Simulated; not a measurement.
# F₂H₄O₄W: a spread of methods and bases, part 2 of 2

Gaussian basis; the settings change from run to run. The steps go on from the part before.

**6. r2SCANh/def2-TZVPP**

This run has atoms shaken by 0.08 Å.

File in.yaml:

```yaml
crystal:
  periodic: [false, false, false]
  atoms:
    - {symbol: O, position_ang: [-1.313414, -1.017627, 0.817410]}
    - {symbol: W, position_ang: [-0.143504, 0.039288, -0.023923]}
    - {symbol: O, position_ang: [1.460667, -1.092168, 0.680693]}
    - {symbol: O, position_ang: [0.951360, 1.386946, -0.786050]}
    - {symbol: O, position_ang: [-0.175805, -1.044464, -1.458629]}
    - {symbol: F, position_ang: [0.320875, 1.009665, 1.741817]}
    - {symbol: F, position_ang: [-1.576045, 1.126117, -0.197185]}
    - {symbol: H, position_ang: [-2.462150, -0.875368, 0.970150]}
    - {symbol: H, position_ang: [1.715300, -0.780513, 1.249089]}
    - {symbol: H, position_ang: [0.341281, 2.208889, -1.057963]}
    - {symbol: H, position_ang: [0.558445, -0.900251, -2.317532]}
basis:
  gaussian: {orbitals: def2-TZVPP}
hamiltonian: {xc: {name: r2SCANh}}
output: {forces: true}
```

On the command line:

```sh
> dft run in.yaml --threads 4 --pin off --events-out ev --progress --plain --max-ram 11315MiB
```

The log of the run:

```text
Functional definition: r2SCANh
  name "r2SCANh"
  cite "Bursch, Neugebauer, Ehlert & Grimme, J. Chem. Phys. 156, 134105 (2022) doi:10.1063/5.0086040"
  cite "Furness, Kaplan, Ning, Perdew & Sun, J. Phys. Chem. Lett. 11, 8208 (2020) doi:10.1021/acs.jpclett.0c02405"
  cite "Furness, Kaplan, Ning, Perdew & Sun, J. Phys. Chem. Lett. 11, 9248 (2020) doi:10.1021/acs.jpclett.0c03077"
  parent r2scan
  parameter a = 0.1
  parameter k0 = 0.174
  parameter k1 = 0.065
  parameter a1 = 4.9479
  exchange = (1 - a)*r2scan_x(k0 = k0, k1 = k1, a1 = a1) + a*exact_x
  correlation = r2scan_c
1487 factors; their error is unknown
mean field evaluation 1: about -15487.5348 eV, gradient 1.3e2 eV
mean field evaluation 2: about -15192.4465 eV, gradient 3.7e2 eV
mean field evaluation 4: about -15510.5251 eV, gradient 4.3e1 eV
mean field evaluation 8: about -15513.6388 eV, gradient 8.0e-1 eV
mean field evaluation 16: about -15513.6545 eV, gradient 9.5e-3 eV
mean field -15513.65449540 eV, -570.1162871731 hartree, gradient 1.3e-5 eV, S^2 0.000000; 0 other end points of the search recorded, 0 dependent functions left out
the calculation of the forces begins
reference -15513.65450703 eV, -570.1162876007 hartree; 34, 34 occupied and 264, 264 virtual orbitals, 1487 factors
Total energy: -15513.65450703 eV, -570.1162876007 hartree
Atom 0 at    -1.313414    -1.017627     0.817410 Å, force    -7.700667    -0.927182     1.961024 eV/Å
Atom 1 at    -0.143504     0.039288    -0.023923 Å, force     7.295660    -0.554240     5.405631 eV/Å
Atom 2 at     1.460667    -1.092168     0.680693 Å, force   -16.274199   -14.902443   -32.276261 eV/Å
Atom 3 at     0.951360     1.386946    -0.786050 Å, force    -3.000017     3.037902    -1.692533 eV/Å
Atom 4 at    -0.175805    -1.044464    -1.458629 Å, force     3.305027    -0.312254    -5.953852 eV/Å
Atom 5 at     0.320875     1.009665     1.741817 Å, force    -0.743027    -1.249676    -2.056345 eV/Å
Atom 6 at    -1.576045     1.126117    -0.197185 Å, force    -1.630178     1.904777    -0.721633 eV/Å
Atom 7 at    -2.462150    -0.875368     0.970150 Å, force     5.507248    -0.678226    -0.582420 eV/Å
Atom 8 at     1.715300    -0.780513     1.249089 Å, force    14.000012    16.787789    31.125676 eV/Å
Atom 9 at     0.341281     2.208889    -1.057963 Å, force     2.475113    -2.425864     0.877626 eV/Å
Atom 10 at     0.558445    -0.900251    -2.317532 Å, force    -3.234972    -0.680583     3.913086 eV/Å
Dipole moment:    -0.595460     0.015058    -0.818744 e Å
```

It took 12 s on 4 threads of Arm Neoverse V2, shared host; peak memory 1 GiB.

Largest force 39.098 eV/Å, dipole 4.86 D.

**7. B3LYP5/def2-TZVPD**

Set apart from the defaults: charge -1, multiplicity 2, atoms shaken by 0.15 Å, a point charge of -1.00 e beside it.

File in.yaml:

```yaml
crystal:
  periodic: [false, false, false]
  atoms:
    - {symbol: O, position_ang: [-1.604020, -1.325413, 0.699514]}
    - {symbol: W, position_ang: [-0.167168, -0.136102, 0.108749]}
    - {symbol: O, position_ang: [1.459607, -0.876951, 0.381907]}
    - {symbol: O, position_ang: [0.889605, 1.068555, -0.921787]}
    - {symbol: O, position_ang: [-0.157953, -1.001753, -1.726150]}
    - {symbol: F, position_ang: [0.166728, 0.954145, 1.786678]}
    - {symbol: F, position_ang: [-1.635678, 1.152569, -0.149953]}
    - {symbol: H, position_ang: [-2.187904, -0.668544, 1.144886]}
    - {symbol: H, position_ang: [2.002773, -0.759939, 1.350375]}
    - {symbol: H, position_ang: [0.281057, 2.044937, -1.340447]}
    - {symbol: H, position_ang: [0.510290, -1.067225, -2.101088]}
basis:
  gaussian: {orbitals: def2-TZVPD, point_charges: [{charge: -1.00, position_ang: [6.318, 0.195, 0.348]}]}
total_charge: -1
magnetization: {spin_polarized: true, initial_magnetization: 1}
hamiltonian: {xc: {name: B3LYP5}}
output: {forces: true}
```

Same command.

The log of the run:

```text
Functional definition: B3LYP5
  name "B3LYP5"
  cite "Stephens, Devlin, Chabalowski & Frisch, J. Phys. Chem. 98, 11623 (1994) doi:10.1021/j100096a001"
  cite "Becke, Phys. Rev. A 38, 3098 (1988) doi:10.1103/PhysRevA.38.3098"
  cite "Lee, Yang & Parr, Phys. Rev. B 37, 785 (1988) doi:10.1103/PhysRevB.37.785"
  cite "Vosko, Wilk & Nusair, Can. J. Phys. 58, 1200 (1980) doi:10.1139/p80-159"
  parameter a0 = 0.2
  parameter ax = 0.72
  parameter ac = 0.81
  exchange = (1 - a0 - ax)*slater_x + ax*b88_x + a0*exact_x
  correlation = (1 - ac)*vwn5_c + ac*lyp_c
1740 factors; their error is unknown
mean field evaluation 1: about -15491.3714 eV, gradient 8.0e1 eV
mean field evaluation 2: about -15148.9627 eV, gradient 2.8e2 eV
mean field evaluation 4: about -15507.4407 eV, gradient 4.7e1 eV
mean field evaluation 8: about -15515.4257 eV, gradient 1.4e0 eV
mean field evaluation 16: about -15515.4807 eV, gradient 6.5e-2 eV
mean field evaluation 32: about -15515.4820 eV, gradient 4.2e-4 eV
mean field -15515.48201331 eV, -570.1834472177 hartree, gradient 7.6e-7 eV, S^2 0.753262; 4 other end points of the search recorded, 0 dependent functions left out
the calculation of the forces begins
reference -15515.48233129 eV, -570.1834589032 hartree; 35, 34 occupied and 284, 285 virtual orbitals, 1740 factors
Total energy: -15515.48233129 eV, -570.1834589032 hartree
Atom 0 at    -1.604020    -1.325413     0.699514 Å, force    -0.456867     0.297344     0.880098 eV/Å
Atom 1 at    -0.167168    -0.136102     0.108749 Å, force    -0.855673     1.594337    -1.544996 eV/Å
Atom 2 at     1.459607    -0.876951     0.381907 Å, force     4.858967    -1.806769     4.614222 eV/Å
Atom 3 at     0.889605     1.068555    -0.921787 Å, force    -2.187040     6.459383    -2.262182 eV/Å
Atom 4 at    -0.157953    -1.001753    -1.726150 Å, force   -18.837724     0.673023    10.359695 eV/Å
Atom 5 at     0.166728     0.954145     1.786678 Å, force    -0.470109    -0.794565    -0.385125 eV/Å
Atom 6 at    -1.635678     1.152569    -0.149953 Å, force    -0.646111     0.742393    -0.277771 eV/Å
Atom 7 at    -2.187904    -0.668544     1.144886 Å, force     0.142924    -0.786523    -0.430997 eV/Å
Atom 8 at     2.002773    -0.759939     1.350375 Å, force    -2.054798    -0.367709    -3.584062 eV/Å
Atom 9 at     0.281057     2.044937    -1.340447 Å, force     2.592240    -4.571440     2.026231 eV/Å
Atom 10 at     0.510290    -1.067225    -2.101088 Å, force    17.641826    -1.425034    -9.448758 eV/Å
Dipole moment:     0.555980    -0.032238     0.255528 e Å
```

Run time: 67 s. Hardware: 4 threads of Arm Neoverse V2, shared host; peak memory 2.1 GiB.

Largest force 21.509 eV/Å, ⟨S²⟩ 0.753.

**8. SPW92/def2-TZVP**

File in.yaml:

```yaml
crystal:
  periodic: [false, false, false]
  atoms:
    - {symbol: O, position_ang: [-1.357641, -1.072650, 0.900604]}
    - {symbol: W, position_ang: [-0.043815, -0.015697, 0.104330]}
    - {symbol: O, position_ang: [1.465905, -1.001043, 0.627949]}
    - {symbol: O, position_ang: [0.846778, 1.344407, -0.848565]}
    - {symbol: O, position_ang: [-0.143520, -1.030120, -1.466776]}
    - {symbol: F, position_ang: [0.296229, 0.924584, 1.712942]}
    - {symbol: F, position_ang: [-1.529100, 1.165134, -0.145457]}
    - {symbol: H, position_ang: [-2.282024, -0.821928, 0.975713]}
    - {symbol: H, position_ang: [1.925912, -0.785723, 1.444596]}
    - {symbol: H, position_ang: [0.418407, 2.176846, -1.062599]}
    - {symbol: H, position_ang: [0.402859, -0.883811, -2.242738]}
basis:
  gaussian: {orbitals: def2-TZVP}
hamiltonian: {xc: {name: SPW92}}
output: {forces: true}
```

Launched as before.

The log of the run:

```text
Functional definition: SPW92
  name "SPW92"
  cite "Dirac, Proc. Camb. Phil. Soc. 26, 376 (1930) doi:10.1017/S0305004100016108"
  cite "Slater, Phys. Rev. 81, 385 (1951) doi:10.1103/PhysRev.81.385"
  cite "Perdew & Wang, Phys. Rev. B 45, 13244 (1992) doi:10.1103/PhysRevB.45.13244"
  exchange = slater_x
  correlation = pw_c
1416 factors; their error is unknown
mean field evaluation 1: about -15402.4281 eV, gradient 1.4e2 eV
mean field evaluation 2: about -15119.8897 eV, gradient 3.9e2 eV
mean field evaluation 4: about -15425.9104 eV, gradient 5.6e1 eV
mean field evaluation 8: about -15431.1346 eV, gradient 1.3e0 eV
mean field evaluation 16: about -15431.1255 eV, gradient 1.5e-2 eV
mean field -15431.12545054 eV, -567.0834007147 hartree, gradient 3.0e-5 eV, S^2 0.000000; 0 other end points of the search recorded, 0 dependent functions left out
the calculation of the forces begins
reference -15431.12548852 eV, -567.0834021107 hartree; 34, 34 occupied and 216, 216 virtual orbitals, 1416 factors
Total energy: -15431.12548852 eV, -567.0834021107 hartree
Atom 0 at    -1.357641    -1.072650     0.900604 Å, force     0.574574    -0.199469    -0.026583 eV/Å
Atom 1 at    -0.043815    -0.015697     0.104330 Å, force    -0.047068     0.072035     0.034268 eV/Å
Atom 2 at     1.465905    -1.001043     0.627949 Å, force    -0.263960    -0.170438    -0.534676 eV/Å
Atom 3 at     0.846778     1.344407    -0.848565 Å, force     0.295985    -0.546413     0.138305 eV/Å
Atom 4 at    -0.143520    -1.030120    -1.466776 Å, force    -0.350845    -0.125685     0.470360 eV/Å
Atom 5 at     0.296229     0.924584     1.712942 Å, force     0.015657    -0.011719    -0.021367 eV/Å
Atom 6 at    -1.529100     1.165134    -0.145457 Å, force     0.046080    -0.019837     0.021076 eV/Å
Atom 7 at    -2.282024    -0.821928     0.975713 Å, force    -0.668058     0.173931     0.057143 eV/Å
Atom 8 at     1.925912    -0.785723     1.444596 Å, force     0.333688     0.145257     0.578945 eV/Å
Atom 9 at     0.418407     2.176846    -1.062599 Å, force    -0.306954     0.600337    -0.160839 eV/Å
Atom 10 at     0.402859    -0.883811    -2.242738 Å, force     0.370901     0.082001    -0.556631 eV/Å
Dipole moment:     0.081728     0.013312    -0.263931 e Å
```

It took 2.2 s on 4 threads of Arm Neoverse V2, shared host.

Largest force 0.693 eV/Å, dipole 1.33 D.

**9. The runs in one table**

```tsv
level	charge	multiplicity	geometry	functions	energy (eV)	time
wB97X/def2-SVP	0	1	shaken	136	-15502.554	3.9 s
revPBE0/def2-TZVP	0	1	scaled	250	-15514.597	6 s
wB97X-V/x2c-TZVPPall	0	3	relaxed	339	-453043.905	7.5 min
RPBE/def2-SVPD	0	1	relaxed	205	-15510.877	5.5 s
r2SCANh/def2-TZVPP	0	1	shaken	298	-15513.655	12 s
B3LYP5/def2-TZVPD	-1	2	shaken, point charge	319	-15515.482	67 s
SPW92/def2-TZVP	0	1	relaxed	250	-15431.125	2.2 s
```

**10. What came out**

The summary covers parts 1 to 2.

```
                                         quantity                          value
                                             runs                              7
                                         quickest         SPW92/def2-TZVP, 2.2 s
                                          slowest  wB97X-V/x2c-TZVPPall, 7.5 min
spread of total energies, same state and geometry                        79.8 eV
```

Run time spans a factor of 207, from SPW92/def2-TZVP to wB97X-V/x2c-TZVPPall. The jobs differ in tasks and options as well as level. The totals spread over 80 eV; they can't be compared across methods or bases. At the PBE0-D4/def2-TZVP geometry and in the same state, the sound runs without point charges leave forces up to 0.69 eV/Å (SPW92/def2-TZVP), against 39.1 eV/Å where the atoms were moved.
